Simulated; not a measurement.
## CsSO3: the effect of functional

The system is CsSO3.

```xyz
5
Lattice="3.1477 1.8173 3.4890 -3.1477 1.8173 3.4890 0.0000 -3.6347 3.4890" Properties=species:S:1:pos:R:3 pbc="T T T"
Cs    0.0000    0.0000   10.4291
S     0.0000    0.0000    4.6301
O     1.2493   -0.7213    4.2290
O    -1.2493   -0.7213    4.2290
O     0.0000    1.4426    4.2290
```

The cell comes from a database or a generator and needn't be the stable form of this composition.

Alike in all runs:

| Property | Result |
| --- | --- |
| Program | unnamed code |
| Task | band structure |
| Potentials or basis | built-in PAW |
| k mesh | 5 × 5 × 5 |
| Occupations | fermi-dirac, width 0.05 eV |
| Spin | no spin polarisation |

Task: One run gave: pressure -3.6 GPa; largest force 0.62 eV/Å. Which functional did it use?
A. r2SCAN
B. BLYP
C. PBEsol
D. LDA

Result: D.

| functional | cutoff | pressure (GPa) | largest force (eV/Å) |
| --- | --- | --- | --- |
| LDA | 420 eV | -3.6 | 0.62 |
| PBEsol | 420 eV | -1.5 | 0.19 |
| BLYP | 420 eV | 1.2 | 0.60 |
| r2SCAN | 500 eV | -2.3 | 0.62 |

Caveats: an odd number of electrons without spin polarisation forces a metal; a magnetic or distorted state may lie lower; the PAW data sets come from PBE, with cores solved anew for the run's functional, which leaves a small shift of forces and pressure; the potentials were made for another functional, which shifts forces and pressure (some runs).

Not every run made on this cell is shown here.

Wall-clock times with 5 atoms in the input: BLYP band structure, 16 s; PBEsol band structure, 17 s; LDA band structure, 19 s; r2SCAN band structure, 36 s. They ran on 2 threads of Intel Xeon at 2.7 GHz. Launch command: `dft run input.yaml --threads 2 --pin off --max-ram 5632MiB --backend cpu --events-out ev --progress --plain --runs-dir out`. Each time covers all that its run computed. The hosts were shared with other jobs. The program was a development build.
